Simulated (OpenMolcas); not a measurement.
# V³⁺ among point charges: CASSCF and CASPT2 levels and susceptibility, part 2 of 2

Aim: the splitting of the states of V³⁺ in the field of 3 point charges, its lowest levels with spin-orbit coupling and its magnetic susceptibility.

OpenMolcas 26.06; ANO-RCC-VDZP, DKH2, active space 2 electrons in 5 orbitals (3d), orbitals: per spin and parity. Surroundings: 3 point charges of -2 e arranged as a planar triangle (D3h), 1.97 Å from the ion. Earlier steps stand in the parts before.

## 6. CASPT2: IPEA 0.25, imaginary shift 0.1 (closed shells correlated: 3s 3p)

Input file a.inp:

```
>>> COPY JOB001 $Project.JobIph
&CASPT2
Multistate=10 1 2 3 4 5 6 7 8 9 10
NoMult
Frozen=5
IPEA=0.25
Imaginary=0.1
MaxIter=60
WThr=0.0 0.3 0.05
PrWF=0.5
NoMix
>>> COPY JOB002 $Project.JobIph
&CASPT2
Multistate=15 1 2 3 4 5 6 7 8 9 10 11 12 13 14 15
NoMult
Frozen=5
IPEA=0.25
Imaginary=0.1
MaxIter=60
WThr=0.0 0.3 0.05
PrWF=0.5
NoMix
```

The run is started by

```
OMP_NUM_THREADS=1 MOLCAS_MEM=1689 MOLCAS_PROJECT=a pymolcas a.inp > a.log
```

The program printed:

```text
Orbital specifications:
      -----------------------

      Symmetry species                           1
                                                 a
      Frozen orbitals                            5
      Inactive orbitals                          4
      Active orbitals                            5
      Secondary orbitals                        20
      Deleted orbitals                           0
      Number of basis functions                 34
Type of calculation                        SS-CASPT2
      Fock operator                              state-specific
      IPEA shift                                 0.25
      Real shift                                 0.00
      Imaginary shift                            0.10
      The input orbitals will be transformed to quasi-canonical
Reference energy:        -951.2435048080
      E2 (Non-variational):      -0.2098152245
      Shift correction:          -0.0000791272
      E2 (Variational):          -0.2098943517
      Total energy:            -951.4533991598
      Residual norm:              0.0000002729
      Reference weight:           0.96264
      Contributions to the CASPT2 correlation energy
      Active & Virtual Only:         -0.0037280255
      One Inactive Excited:          -0.0710027293
      Two Inactive Excited:          -0.1350844697
Reference energy:        -951.2399817439
      E2 (Non-variational):      -0.2126661589
      Shift correction:          -0.0000895317
      E2 (Variational):          -0.2127556906
      Total energy:            -951.4527374345
      Residual norm:              0.0000002839
      Reference weight:           0.96136
      Contributions to the CASPT2 correlation energy
      Active & Virtual Only:         -0.0043868676
      One Inactive Excited:          -0.0720802311
      Two Inactive Excited:          -0.1361990602
::    CASPT2 Root  1     Total energy:   -951.45339916
::    CASPT2 Root  2     Total energy:   -951.45273743
::    CASPT2 Root  3     Total energy:   -951.45273767
::    CASPT2 Root  4     Total energy:   -951.42906844
::    CASPT2 Root  5     Total energy:   -951.42953132
::    CASPT2 Root  6     Total energy:   -951.42175549
::    CASPT2 Root  7     Total energy:   -951.42175486
::    CASPT2 Root  8     Total energy:   -951.38165753
::    CASPT2 Root  9     Total energy:   -951.38165716
::    CASPT2 Root 10     Total energy:   -951.32086143
Orbital specifications:
      -----------------------

      Symmetry species                           1
                                                 a
      Frozen orbitals                            5
      Inactive orbitals                          4
      Active orbitals                            5
      Secondary orbitals                        20
      Deleted orbitals                           0
      Number of basis functions                 34
Type of calculation                        SS-CASPT2
      Fock operator                              state-specific
      IPEA shift                                 0.25
      Real shift                                 0.00
      Imaginary shift                            0.10
      The input orbitals will be transformed to quasi-canonical
Reference energy:        -951.1840908220
      E2 (Non-variational):      -0.2166178953
      Shift correction:          -0.0000879176
      E2 (Variational):          -0.2167058129
      Total energy:            -951.4007966349
      Residual norm:              0.0000001263
      Reference weight:           0.96104
      Contributions to the CASPT2 correlation energy
      Active & Virtual Only:         -0.0074928061
      One Inactive Excited:          -0.0711179305
      Two Inactive Excited:          -0.1380071586
Reference energy:        -951.1791022888
      E2 (Non-variational):      -0.2206306170
      Shift correction:          -0.0000952848
      E2 (Variational):          -0.2207259018
      Total energy:            -951.3998281905
      Residual norm:              0.0000001409
      Reference weight:           0.95917
      Contributions to the CASPT2 correlation energy
      Active & Virtual Only:         -0.0078199953
      One Inactive Excited:          -0.0717279053
      Two Inactive Excited:          -0.1410827164
::    CASPT2 Root  1     Total energy:   -951.40079663
::    CASPT2 Root  2     Total energy:   -951.39982819
::    CASPT2 Root  3     Total energy:   -951.39992718
::    CASPT2 Root  4     Total energy:   -951.39988992
::    CASPT2 Root  5     Total energy:   -951.39989004
::    CASPT2 Root  6     Total energy:   -951.36824622
::    CASPT2 Root  7     Total energy:   -951.36115968
::    CASPT2 Root  8     Total energy:   -951.36115939
::    CASPT2 Root  9     Total energy:   -951.35650247
::    CASPT2 Root 10     Total energy:   -951.35674940
::    CASPT2 Root 11     Total energy:   -951.33449096
::    CASPT2 Root 12     Total energy:   -951.33438491
::    CASPT2 Root 13     Total energy:   -951.28692840
::    CASPT2 Root 14     Total energy:   -951.28680823
::    CASPT2 Root 15     Total energy:   -951.21917344
```

This run took 1.9 s in all on 1 thread of Arm Neoverse V2, shared host.

SS-CASPT2: lowest energy less the reference's lowest, -0.2099 hartree; reference weights 0.948 to 0.963.

Spin-free states, with their symmetry labels:

```
state  degeneracy  E (cm-1)  free-ion L (%)
  3A2           1         0          F (94)
   3E           2       145          F (89)
   3E           2      5289         F (100)
  3A2           1      6945         F (100)
  3A1           1      6945         F (100)
  1A1           1     11545          G (55)
   1E           2     11744          G (55)
   1E           2     11747          D (83)
   3E           2     15746          P (89)
  1A1           1     18689          D (50)
   1E           2     20244          D (55)
   1E           2     21239          G (83)
  1A1           1     26097         G (100)
  1A2           1     26121         G (100)
  3A2           1     29089          P (94)
   1E           2     36549         G (100)
  1A1           1     51407          S (92)
```

With spin-orbit coupling:

| E (cm-1) | Degeneracy | Label | 2S+1 | g |
| --- | --- | --- | --- | --- |
| 0 | 1 | A1 | 3 |  |
| 150 | 2 | E | 3 | 0.00 0.00 3.27 |
| 370 | 1 | A2 | 3 |  |
| 570 | 2 | E | 3 | 0.00 0.00 6.00 |
| 650 | 2 | E | 3 | 0.00 0.00 2.73 |
| 690 | 1 | A1 | 3 |  |
| 5410 | 2 | E | 3 | 0.00 0.00 0.01 |
| 5600 | 2 | E | 3 | 0.00 0.00 3.95 |
| 5820 | 2 |  | 3 | 0.00 0.00 7.96 |
| 6970 | 2 | E | 3 | 0.00 0.00 2.02 |
| 7300 | 1 | A1 | 3 |  |
| 7300 | 1 | A2 | 3 |  |
| 7600 | 2 | E | 3 | 0.00 0.00 9.99 |
| 11880 | 1 | A1 | 1 |  |
| 12080 | 2 | E | 1 | 0.00 0.00 2.00 |
| 12090 | 2 | E | 1 | 0.00 0.00 4.00 |
| 15950 | 1 | A1 | 3 |  |
| 15970 | 1 | A2 | 3 |  |
| 16070 | 2 | E | 3 | 0.00 0.00 1.99 |
| 16200 | 2 | E | 3 | 0.00 0.00 5.99 |
| 19030 | 1 | A1 | 1 |  |
| 20590 | 2 | E | 1 | 0.00 0.00 1.98 |
| 21580 | 2 | E | 1 | 0.00 0.00 3.98 |
| 26430 | 1 | A1 | 1 |  |

Powder χT (cm³ K/mol): 0.00 at 2 K, 0.00 at 5 K, 0.01 at 10 K, 0.01 at 20 K, 0.05 at 50 K, 0.20 at 100 K, 0.36 at 150 K, 0.53 at 200 K, 0.68 at 250 K, 0.82 at 300 K.

## 7. The methods side by side

A. CASSCF
B. SS-CASPT2, IPEA 0.25, imaginary shift 0.1 (closed shells correlated: 3s 3p)

```csv
method,ground state,first state of that spin (cm-1),first gap with spin-orbit (cm-1),χT at 300 K
A,3A2,3E 773.2,76.4,0.86
B,3A2,3E 145.2,145.3,0.82
```

## 8. Summary of results

The summary covers parts 1 to 2.

| quantity | value |
| --- | --- |
| method | SS-CASPT2, IPEA 0.25, imaginary shift 0.1 (closed shells correlated: 3s 3p) |
| spin-free ground state | 3A2, 1-fold in its orbital part |
| first state of the same spin within the active space | 3E at 145 cm⁻¹ |
| lowest level | 1-fold A1 |
| next level | 145.3 cm⁻¹ |
| χT at 300 K | 0.82 cm³ K/mol |
| effective moment at 300 K | 2.56 μB |

Cost by method:

```
                                              method  time of its own steps  time with the reference
                                           A. CASSCF                  4.6 s                    4.6 s
B. SS-CASPT2, IPEA 0.25, imaginary shift 0.1, +3s 3p                  1.9 s                    6.4 s
```

Times are of one thread on a shared host.

What this shows: The spin-free ground state (3A2) comes to 94 % from free-ion F terms and keeps the highest spin of the shell. χT at 300 K is 0.82, against 1.00 cm³ K/mol for the spin alone, so spin-orbit coupling lowers it. CASPT2 does not keep the components of a term degenerate, and the means are used. The field of point charges can differ much from that of real complexes. Point charges carry no covalency, so the field is a model and not that of real ligands.
